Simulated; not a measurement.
**C4H7F3: single points with varied inputs**

Aim: run C4H7F3 under a spread of inputs, and see what each costs and gives.

Program: an electronic-structure code, Gaussian basis. Level of theory: the settings change from run to run. These are calculated values, not measurements.

### 1 The geometry

An earlier PBE0-D4 in a triple-zeta def2 set relaxation fixed the geometry.

SMILES `CC(C)(F)C(F)F`, 14 atoms, charge 0, spin multiplicity 1.

Atoms are counted from 1 here; the program's logs count them from 0.

Bond lengths: C1–C2 1.510 Å, C1–H8 1.091 Å, C1–H9 1.090 Å, C1–H10 1.091 Å, C2–C3 1.511 Å, C2–F4 1.395 Å, C2–C5 1.526 Å, C3–H11 1.092 Å, C3–H12 1.091 Å, C3–H13 1.090 Å, C5–F6 1.351 Å, C5–F7 1.358 Å, C5–H14 1.095 Å. Angles: C2–C1–H8 109.5°, C2–C1–H9 110.5°, C2–C1–H10 110.3°, H8–C1–H9 109.0°, H8–C1–H10 108.7°, H9–C1–H10 108.8°, C1–C2–C3 113.4°, C1–C2–F4 108.4°, C1–C2–C5 111.9°, C3–C2–F4 107.8°, C3–C2–C5 110.3°, F4–C2–C5 104.5°, C2–C3–H11 110.8°, C2–C3–H12 109.3°, C2–C3–H13 110.7°, H11–C3–H12 108.4°, H11–C3–H13 108.8°, H12–C3–H13 108.8° and more.

### 2 B97/6-31++G**

Set apart from the defaults: charge +1, multiplicity 2, density fitting with cc-pVTZ-jkfit.

File in.yaml:

```yaml
crystal:
  periodic: [false, false, false]
  atoms:
    - {symbol: C, position_ang: [-0.249667, 0.595128, 1.307579]}
    - {symbol: C, position_ang: [-0.294794, -0.217276, 0.036104]}
    - {symbol: C, position_ang: [0.851759, -1.192890, -0.094238]}
    - {symbol: F, position_ang: [-1.481854, -0.950330, 0.023476]}
    - {symbol: C, position_ang: [-0.379377, 0.668173, -1.203833]}
    - {symbol: F, position_ang: [-1.382477, 1.565874, -1.089907]}
    - {symbol: F, position_ang: [0.776268, 1.365727, -1.348685]}
    - {symbol: H, position_ang: [-0.213791, -0.076193, 2.166540]}
    - {symbol: H, position_ang: [-1.133673, 1.227060, 1.387347]}
    - {symbol: H, position_ang: [0.638282, 1.228955, 1.320536]}
    - {symbol: H, position_ang: [0.766316, -1.769385, -1.017756]}
    - {symbol: H, position_ang: [0.832853, -1.885625, 0.748084]}
    - {symbol: H, position_ang: [1.806545, -0.666412, -0.095948]}
    - {symbol: H, position_ang: [-0.549392, 0.078095, -2.110397]}
basis:
  gaussian: {orbitals: "6-31++G**", fitting: {mean_field: cc-pVTZ-jkfit}}
total_charge: 1
magnetization: {spin_polarized: true, initial_magnetization: 1}
hamiltonian: {xc: {name: B97}}
```

Started as:

```bash
$ dft run in.yaml --threads 4 --pin off --events-out ev --progress --plain --max-ram 11315MiB
```

The log of the run:

```text
Functional definition: B97
  name "B97"
  cite "Becke, J. Chem. Phys. 107, 8554 (1997) doi:10.1063/1.475007"
  parameter cx = 0.1943
  parameter cx0 = 0.8094
  parameter cx1 = 0.5073
  parameter cx2 = 0.7481
  parameter css0 = 0.1737
  parameter css1 = 2.3487
  parameter css2 = -2.4868
  parameter cos0 = 0.9454
  parameter cos1 = 0.7471
  parameter cos2 = -4.5961
  exchange = spin_sum(e_x_unif_s*poly(b97_u_x, cx0, cx1, cx2)) + cx*exact_x
  correlation = spin_sum(e_c_pw_same_spin*poly(b97_u_same, css0, css1, css2))
      + integral(e_c_pw_opposite_spin*poly(b97_u_opposite, cos0, cos1, cos2))
763 factors; integrals over basis functions are off by at most 1.1e-1 eV
mean field evaluation 1: about -12384.7328 eV, gradient 5.6e1 eV
mean field evaluation 2: about -12376.6373 eV, gradient 6.6e1 eV
mean field evaluation 4: about -12398.2377 eV, gradient 8.0e0 eV
mean field evaluation 8: about -12398.4649 eV, gradient 3.1e-1 eV
mean field evaluation 16: about -12398.4649 eV, gradient 8.1e-3 eV
mean field evaluation 32: about -12398.4649 eV, gradient 4.4e-6 eV
mean field -12398.46491960 eV, -455.6351818139 hartree, gradient 4.4e-6 eV, S^2 0.751832; 5 other end points of the search recorded, 0 dependent functions left out
reference -12398.46496483 eV, -455.6351834762 hartree; 29, 28 occupied and 146, 147 virtual orbitals, 763 factors
Total energy: -12398.46496483 eV, -455.6351834762 hartree
```

It took 20 s on 4 threads of Arm Neoverse V1, shared host; peak memory 0.64 GiB.

⟨S²⟩ 0.752.

### 3 CCSD/6-31G*

Set apart from the defaults: a grid of angular degree 23, 4 DIIS vectors, the search for lower states set to full.

Changes to in.yaml since step 2:

```diff
@@ -18,5 +18,5 @@
 basis:
-  gaussian: {orbitals: "6-31++G**", fitting: {mean_field: cc-pVTZ-jkfit}}
-total_charge: 1
-magnetization: {spin_polarized: true, initial_magnetization: 1}
-hamiltonian: {xc: {name: B97}}
+  gaussian: {orbitals: "6-31G*", final_grid: {core_spheres: 8, valence_spheres: 7, degree: 23}}
+hamiltonian: {xc: {name: HF}}
+correlation: {method: ccsd, diis_vectors: 4}
+scf: {lower_state_search: full}
```

The command is unchanged.

The log of the run, shortened:

```text
Functional definition: HF
  name "HF"
  cite "Fock, Z. Phys. 61, 126 (1930) doi:10.1007/BF01340294"
  parent pbe
[...]
1180 factors; integrals over basis functions are off by at most 8.4e-4 eV
[...]
mean field -12350.41099718 eV, -453.8692327372 hartree, gradient 3.1e-6 eV, S^2 0.000000; 0 other end points of the search recorded, 0 dependent functions left out
7 core orbitals not correlated: weight in the atoms' cores, before any rotation towards them, 1.000 or more for the frozen orbitals, at most 0.000 for the correlated occupied ones
reference -12350.41099718 eV, -453.8692327372 hartree; 22, 22 occupied and 90, 90 virtual orbitals, 1180 factors
second order -28.06759611 eV of doubles, -0.00000000 eV of singles
cycle   1  -28.47007524 eV  change   -4.0e-1 eV  update   1.2e-1
[...]
cycle  10  -29.32080891 eV  change   -2.1e-5 eV  update   5.7e-6
Total energy: -12379.73180609 eV, -454.9467525902 hartree
```

Wall time 9.5 s (4 threads of Arm Neoverse V1, shared host); peak memory 0.76 GiB.

T1 0.011.

### 4 CAM-B3LYP/def2-TZVP

Options: D4 dispersion.

Changes to in.yaml since step 3:

```diff
@@ -18,5 +18,4 @@
 basis:
-  gaussian: {orbitals: "6-31G*", final_grid: {core_spheres: 8, valence_spheres: 7, degree: 23}}
-hamiltonian: {xc: {name: HF}}
-correlation: {method: ccsd, diis_vectors: 4}
-scf: {lower_state_search: full}
+  gaussian: {orbitals: def2-TZVP}
+hamiltonian: {xc: {name: CAM-B3LYP}, dispersion: d4}
+output: {forces: true}
```

Launched as before.

The log of the run, shortened:

```text
Functional definition: CAM-B3LYP
  name "CAM-B3LYP"
  cite "Yanai, Tew & Handy, Chem. Phys. Lett. 393, 51 (2004) doi:10.1016/j.cplett.2004.06.011"
  cite "Iikura, Tsuneda, Yanai & Hirao, J. Chem. Phys. 115, 3540 (2001) doi:10.1063/1.1383587"
  cite "Becke, Phys. Rev. A 38, 3098 (1988) doi:10.1103/PhysRevA.38.3098"
  cite "Lee, Yang & Parr, Phys. Rev. B 37, 785 (1988) doi:10.1103/PhysRevB.37.785"
  cite "Vosko, Wilk & Nusair, Can. J. Phys. 58, 1200 (1980) doi:10.1139/p80-159"
[...]
  # Exact exchange under (alpha + beta erf(omega r))/r, Becke's under what is left of 1/r.
[...]
1496 factors; their error is unknown
384 factors; integrals over basis functions are off by at most 1.2e-5 eV
[...]
mean field -12414.34297340 eV, -456.2186895285 hartree, gradient 2.1e-5 eV, S^2 0.000000; 0 other end points of the search recorded, 0 dependent functions left out
[...]
Atom 4 at    -0.379377     0.668173    -1.203833 Å, force    -0.062743    -0.252965    -0.069532 eV/Å
Atom 5 at    -1.382477     1.565874    -1.089907 Å, force    -0.067520     0.080502     0.021313 eV/Å
Atom 6 at     0.776268     1.365727    -1.348685 Å, force     0.093906     0.066541     0.001246 eV/Å
Atom 7 at    -0.213791    -0.076193     2.166540 Å, force    -0.006020     0.040239    -0.050474 eV/Å
Atom 8 at    -1.133673     1.227060     1.387347 Å, force     0.052598    -0.041621    -0.003818 eV/Å
Atom 9 at     0.638282     1.228955     1.320536 Å, force    -0.052158    -0.035861    -0.001640 eV/Å
Atom 10 at     0.766316    -1.769385    -1.017756 Å, force     0.003065     0.033063     0.056362 eV/Å
Atom 11 at     0.832853    -1.885625     0.748084 Å, force    -0.001180     0.039357    -0.053460 eV/Å
Atom 12 at     1.806545    -0.666412    -0.095948 Å, force    -0.057840    -0.030072    -0.001406 eV/Å
Atom 13 at    -0.549392     0.078095    -2.110397 Å, force     0.012131     0.059633     0.068296 eV/Å
Dipole moment:     0.322761    -0.217727     0.104417 e Å
```

Run time: 7.5 s. Hardware: 4 threads of Arm Neoverse V1, shared host; peak memory 0.94 GiB.

Largest force 0.270 eV/Å, dipole 1.94 D.

### 5 B97M-V/6-31G*

Set apart from the defaults: charge -1, multiplicity 2, atoms shaken by 0.08 Å, density fitting with cc-pVTZ-jkfit, a grid of angular degree 23.

File in.yaml:

```yaml
crystal:
  periodic: [false, false, false]
  atoms:
    - {symbol: C, position_ang: [0.015369, 0.631209, 1.191498]}
    - {symbol: C, position_ang: [-0.220674, -0.108731, 0.182302]}
    - {symbol: C, position_ang: [0.816857, -1.322722, -0.120373]}
    - {symbol: F, position_ang: [-1.474728, -0.946124, -0.058893]}
    - {symbol: C, position_ang: [-0.286342, 0.652624, -1.183833]}
    - {symbol: F, position_ang: [-1.392553, 1.615061, -1.253572]}
    - {symbol: F, position_ang: [0.781915, 1.250050, -1.391595]}
    - {symbol: H, position_ang: [-0.380130, -0.119889, 2.232374]}
    - {symbol: H, position_ang: [-1.079553, 1.168121, 1.482084]}
    - {symbol: H, position_ang: [0.570505, 1.123992, 1.420337]}
    - {symbol: H, position_ang: [0.789550, -1.785098, -1.043596]}
    - {symbol: H, position_ang: [0.788602, -1.870308, 0.706337]}
    - {symbol: H, position_ang: [1.744395, -0.655171, -0.083464]}
    - {symbol: H, position_ang: [-0.483290, 0.065378, -2.010033]}
basis:
  gaussian: {orbitals: "6-31G*", fitting: {mean_field: cc-pVTZ-jkfit}, final_grid: {core_spheres: 8, valence_spheres: 7, degree: 23}}
total_charge: -1
magnetization: {spin_polarized: true, initial_magnetization: 1}
hamiltonian: {xc: {name: B97M-V}}
```

Same command.

The log of the run, shortened:

```text
Functional definition: B97M-V
  name "B97M-V"
  cite "Mardirossian & Head-Gordon, J. Chem. Phys. 142, 074111 (2015) doi:10.1063/1.4907719"
  cite "Becke, J. Chem. Phys. 107, 8554 (1997) doi:10.1063/1.475007"
  cite "Vydrov & Van Voorhis, J. Chem. Phys. 133, 244103 (2010) doi:10.1063/1.3521275"
  # Of w^i u^j: cxij and so on, Table III.
[...]
  gx(w, u) = cx00 + cx01*u + cx02*u^2 + (cx10 + cx11*u)*w
  gss(w, u) = css00 + css02*u^2 + css10*w + (css32*w^3 + css42*w^4)*u^2
  gos(w, u) = cos00 + cos01*u + cos03*u^3 + cos10*w + cos32*w^3*u^2
[...]
      + integral(e_c_pw_mod_opposite_spin*gos(b97_w_opposite, b97_u_opposite)) + vv10(b, c)
763 factors; integrals over basis functions are off by at most 1.0e-1 eV
[...]
mean field -12399.61728297 eV, -455.6775303866 hartree, gradient 6.7e-5 eV, S^2 0.753113; 2 other end points of the search recorded, 0 dependent functions left out
reference -12399.61731635 eV, -455.6775316134 hartree; 30, 29 occupied and 89, 90 virtual orbitals, 763 factors
Total energy: -12399.61731635 eV, -455.6775316134 hartree
```

It took 7 s on 4 threads of Arm Neoverse V1, shared host.

⟨S²⟩ 0.753.

### 6 wB97/STO-3G

Set apart from the defaults: charge -1, multiplicity 2, the search for lower states set to full.

File in.yaml:

```yaml
crystal:
  periodic: [false, false, false]
  atoms:
    - {symbol: C, position_ang: [-0.249667, 0.595128, 1.307579]}
    - {symbol: C, position_ang: [-0.294794, -0.217276, 0.036104]}
    - {symbol: C, position_ang: [0.851759, -1.192890, -0.094238]}
    - {symbol: F, position_ang: [-1.481854, -0.950330, 0.023476]}
    - {symbol: C, position_ang: [-0.379377, 0.668173, -1.203833]}
    - {symbol: F, position_ang: [-1.382477, 1.565874, -1.089907]}
    - {symbol: F, position_ang: [0.776268, 1.365727, -1.348685]}
    - {symbol: H, position_ang: [-0.213791, -0.076193, 2.166540]}
    - {symbol: H, position_ang: [-1.133673, 1.227060, 1.387347]}
    - {symbol: H, position_ang: [0.638282, 1.228955, 1.320536]}
    - {symbol: H, position_ang: [0.766316, -1.769385, -1.017756]}
    - {symbol: H, position_ang: [0.832853, -1.885625, 0.748084]}
    - {symbol: H, position_ang: [1.806545, -0.666412, -0.095948]}
    - {symbol: H, position_ang: [-0.549392, 0.078095, -2.110397]}
basis:
  gaussian: {orbitals: STO-3G}
total_charge: -1
magnetization: {spin_polarized: true, initial_magnetization: 1}
hamiltonian: {xc: {name: wB97}}
scf: {lower_state_search: full}
```

Same command.

The log of the run, shortened:

```text
Functional definition: wB97
  name "wB97"
  cite "Chai & Head-Gordon, J. Chem. Phys. 128, 084106 (2008) doi:10.1063/1.2834918"
  cite "Becke, J. Chem. Phys. 107, 8554 (1997) doi:10.1063/1.475007"
[...]
  # The coefficients of nought are those of the uniform gas.
[...]
      + integral(e_c_pw_opposite_spin*poly(b97_u_opposite, 1, cos1, cos2, cos3, cos4))
614 factors; integrals over basis functions are off by at most 3.6e-5 eV
253 factors; integrals over basis functions are off by at most 1.8e-6 eV
[...]
mean field -12232.07039513 eV, -449.5202958258 hartree, gradient 3.9e-5 eV, S^2 0.752450; 0 other end points of the search recorded, 0 dependent functions left out
reference -12232.07038934 eV, -449.5202956133 hartree; 30, 29 occupied and 12, 13 virtual orbitals, 614 factors
Total energy: -12232.07038934 eV, -449.5202956133 hartree
```

Run time: 3.9 s. Hardware: 4 threads of Arm Neoverse V1, shared host.

⟨S²⟩ 0.752.

### 7 revPBE/aug-pcseg-2

Options: relativity set to none.

Changes to in.yaml since step 6:

```diff
@@ -18,6 +18,4 @@
 basis:
-  gaussian: {orbitals: STO-3G}
-total_charge: -1
-magnetization: {spin_polarized: true, initial_magnetization: 1}
-hamiltonian: {xc: {name: wB97}}
-scf: {lower_state_search: full}
+  gaussian: {orbitals: aug-pcseg-2}
+hamiltonian: {xc: {name: revPBE}, pseudopotentials: {relativity: none}}
+output: {forces: true}
```

Launched as before.

The log of the run, shortened:

```text
Functional definition: revPBE
  name "revPBE"
  cite "Zhang & Yang, Phys. Rev. Lett. 80, 890 (1998) doi:10.1103/PhysRevLett.80.890"
  cite "Perdew, Burke & Ernzerhof, Phys. Rev. Lett. 77, 3865 (1996) doi:10.1103/PhysRevLett.77.3865"
[...]
1832 factors; their error is unknown
[...]
mean field -12414.20904365 eV, -456.2137677010 hartree, gradient 2.7e-5 eV, S^2 0.000000; 0 other end points of the search recorded, 0 dependent functions left out
[...]
reference -12414.20913176 eV, -456.2137709388 hartree; 29, 29 occupied and 454, 454 virtual orbitals, 1832 factors
Total energy: -12414.20913176 eV, -456.2137709388 hartree
Atom 0 at    -0.249667     0.595128     1.307579 Å, force     0.025539     0.143633     0.261272 eV/Å
Atom 1 at    -0.294794    -0.217276     0.036104 Å, force     0.399253     0.146146     0.083779 eV/Å
[...]
Atom 4 at    -0.379377     0.668173    -1.203833 Å, force    -0.053567    -0.591369    -0.186441 eV/Å
Atom 5 at    -1.382477     1.565874    -1.089907 Å, force    -0.884609     0.727775     0.000095 eV/Å
Atom 6 at     0.776268     1.365727    -1.348685 Å, force     0.967309     0.575709    -0.219277 eV/Å
Atom 7 at    -0.213791    -0.076193     2.166540 Å, force     0.009735    -0.118215     0.207147 eV/Å
Atom 8 at    -1.133673     1.227060     1.387347 Å, force    -0.173355     0.145159     0.061294 eV/Å
Atom 9 at     0.638282     1.228955     1.320536 Å, force     0.177147     0.147000     0.050856 eV/Å
Atom 10 at     0.766316    -1.769385    -1.017756 Å, force     0.010870    -0.140293    -0.192964 eV/Å
Atom 11 at     0.832853    -1.885625     0.748084 Å, force     0.025314    -0.167441     0.172830 eV/Å
Atom 12 at     1.806545    -0.666412    -0.095948 Å, force     0.225285     0.065466     0.002651 eV/Å
Atom 13 at    -0.549392     0.078095    -2.110397 Å, force    -0.048936    -0.157397    -0.250924 eV/Å
Dipole moment:     0.303913    -0.195537     0.106660 e Å
```

It took 13 s on 4 threads of Arm Neoverse V1, shared host; peak memory 1.1 GiB.

Largest force 1.147 eV/Å, dipole 1.81 D.

### 8 B97/aug-cc-pVTZ

Set apart from the defaults: charge +1, multiplicity 2, density fitting with def2-universal-jkfit.

Changes to in.yaml since step 7:

```diff
@@ -18,4 +18,6 @@
 basis:
-  gaussian: {orbitals: aug-pcseg-2}
-hamiltonian: {xc: {name: revPBE}, pseudopotentials: {relativity: none}}
+  gaussian: {orbitals: aug-cc-pVTZ, fitting: {mean_field: def2-universal-jkfit}}
+total_charge: 1
+magnetization: {spin_polarized: true, initial_magnetization: 1}
+hamiltonian: {xc: {name: B97}}
 output: {forces: true}
```

Launched as before.

The log of the run, shortened:

```text
Functional definition: B97
  name "B97"
  cite "Becke, J. Chem. Phys. 107, 8554 (1997) doi:10.1063/1.475007"
[...]
      + integral(e_c_pw_opposite_spin*poly(b97_u_opposite, cos0, cos1, cos2))
657 factors; integrals over basis functions are off by at most 9.2e-1 eV
[...]
mean field -12402.60483510 eV, -455.7873209024 hartree, gradient 1.6e-5 eV, S^2 0.752005; 5 other end points of the search recorded, 0 dependent functions left out
[...]
reference -12402.60486789 eV, -455.7873221076 hartree; 29, 28 occupied and 454, 455 virtual orbitals, 657 factors
Total energy: -12402.60486789 eV, -455.7873221076 hartree
Atom 0 at    -0.249667     0.595128     1.307579 Å, force    -0.341194     1.815364     0.175532 eV/Å
Atom 1 at    -0.294794    -0.217276     0.036104 Å, force    -0.451606    -4.550554     3.342827 eV/Å
[...]
Atom 4 at    -0.379377     0.668173    -1.203833 Å, force     0.096698     5.025310    -2.716603 eV/Å
Atom 5 at    -1.382477     1.565874    -1.089907 Å, force     0.793091    -1.082194     0.012566 eV/Å
Atom 6 at     0.776268     1.365727    -1.348685 Å, force    -1.025385    -0.992455     0.357929 eV/Å
Atom 7 at    -0.213791    -0.076193     2.166540 Å, force    -0.113566    -0.485503    -0.140308 eV/Å
Atom 8 at    -1.133673     1.227060     1.387347 Å, force     0.012230     0.029650     0.207479 eV/Å
Atom 9 at     0.638282     1.228955     1.320536 Å, force     0.031331     0.020525    -0.140417 eV/Å
Atom 10 at     0.766316    -1.769385    -1.017756 Å, force     0.146969    -0.255144     0.049365 eV/Å
Atom 11 at     0.832853    -1.885625     0.748084 Å, force    -0.335185    -0.111191     0.165460 eV/Å
Atom 12 at     1.806545    -0.666412    -0.095948 Å, force    -0.001983     0.069127    -0.057885 eV/Å
Atom 13 at    -0.549392     0.078095    -2.110397 Å, force    -0.066951    -0.668493     0.016226 eV/Å
Dipole moment:     0.374186    -0.343057     0.167039 e Å
```

Wall time 76 s (4 threads of Arm Neoverse V1, shared host); peak memory 1.7 GiB.

Largest force 5.713 eV/Å, ⟨S²⟩ 0.752.

### 9 RPA/6-31G*

This run has atoms shaken by 0.03 Å, high accuracy.

File in.yaml:

```yaml
crystal:
  periodic: [false, false, false]
  atoms:
    - {symbol: C, position_ang: [-0.307165, 0.606810, 1.350126]}
    - {symbol: C, position_ang: [-0.281382, -0.254161, 0.067084]}
    - {symbol: C, position_ang: [0.819541, -1.210035, -0.123980]}
    - {symbol: F, position_ang: [-1.464009, -0.972121, 0.021241]}
    - {symbol: C, position_ang: [-0.346056, 0.603026, -1.217644]}
    - {symbol: F, position_ang: [-1.363956, 1.576579, -1.057358]}
    - {symbol: F, position_ang: [0.745660, 1.407316, -1.351822]}
    - {symbol: H, position_ang: [-0.216992, -0.025054, 2.175834]}
    - {symbol: H, position_ang: [-1.143721, 1.206882, 1.367983]}
    - {symbol: H, position_ang: [0.669294, 1.228939, 1.313260]}
    - {symbol: H, position_ang: [0.768385, -1.715943, -1.031630]}
    - {symbol: H, position_ang: [0.800118, -1.913959, 0.770752]}
    - {symbol: H, position_ang: [1.770257, -0.651837, -0.156499]}
    - {symbol: H, position_ang: [-0.577006, 0.079679, -2.092753]}
basis:
  gaussian: {orbitals: "6-31G*"}
hamiltonian: {xc: {name: HSE06}}
correlation: {method: rpa}
accuracy: high
```

Same command.

The log of the run, shortened:

```text
Functional definition: HSE06
  name "HSE06"
  cite "Heyd, Scuseria & Ernzerhof, J. Chem. Phys. 118, 8207 (2003) doi:10.1063/1.1564060"
  cite "Krukau, Vydrov, Izmaylov & Scuseria, J. Chem. Phys. 125, 224106 (2006) doi:10.1063/1.2404663"
  cite "Heyd & Scuseria, J. Chem. Phys. 120, 7274 (2004) doi:10.1063/1.1668634"
  cite "Ernzerhof & Perdew, J. Chem. Phys. 109, 3313 (1998) doi:10.1063/1.476928"
  cite "Perdew, Burke & Ernzerhof, Phys. Rev. Lett. 77, 3865 (1996) doi:10.1103/PhysRevLett.77.3865"
  parent pbe
[...]
  # The whole range is PBE's own exchange, as in plane waves. The composition of these papers is wPBEh.
[...]
2847 factors; integrals over basis functions are off by at most 3.2e-9 eV
105 factors; integrals over basis functions are off by at most 1.2e-9 eV
[...]
mean field -12398.90310177 eV, -455.6512847118 hartree, gradient 2.7e-8 eV, S^2 0.000000; 0 other end points of the search recorded, 0 dependent functions left out
7 core orbitals not correlated: weight in the atoms' cores, before any rotation towards them, 1.000 or more for the frozen orbitals, at most 0.000 for the correlated occupied ones
reference -12348.81907232 eV, -453.8107305777 hartree; 22, 22 occupied and 90, 90 virtual orbitals, 2847 factors
Total energy: -12388.76658726 eV, -455.2787746741 hartree
```

It took 11 s on 4 threads of Arm Neoverse V1, shared host; peak memory 0.61 GiB.

### 10 The runs in one table

```csv
level,charge,multiplicity,geometry,functions,energy (eV),time
B97/6-31++G**,1,2,relaxed,175,-12398.465,20 s
CCSD/6-31G*,0,1,relaxed,119,-12379.732,9.5 s
CAM-B3LYP/def2-TZVP,0,1,relaxed,259,-12414.568,7.5 s
B97M-V/6-31G*,-1,2,shaken,119,-12399.617,7 s
wB97/STO-3G,-1,2,relaxed,42,-12232.070,3.9 s
revPBE/aug-pcseg-2,0,1,relaxed,483,-12414.209,13 s
B97/aug-cc-pVTZ,1,2,relaxed,483,-12402.605,76 s
RPA/6-31G*,0,1,shaken,119,-12388.767,11 s
```

### 11 What came out

| quantity | value |
| --- | --- |
| runs | 8 |
| quickest | wB97/STO-3G, 3.9 s |
| slowest | B97/aug-cc-pVTZ, 76 s |
| spread of total energies, same state and geometry | 34.8 eV |
| dipole, same state and geometry | 1.81 to 1.94 D |

What this shows: B97/aug-cc-pVTZ took 19 times as long as wB97/STO-3G. The jobs differ in tasks and options as well as level. Total energies at one charge and spin differ by 35 eV between levels, so only differences within one level mean anything. At the PBE0-D4/def2-TZVP geometry and in the same state, the sound runs without point charges leave forces up to 1.15 eV/Å (revPBE/aug-pcseg-2).
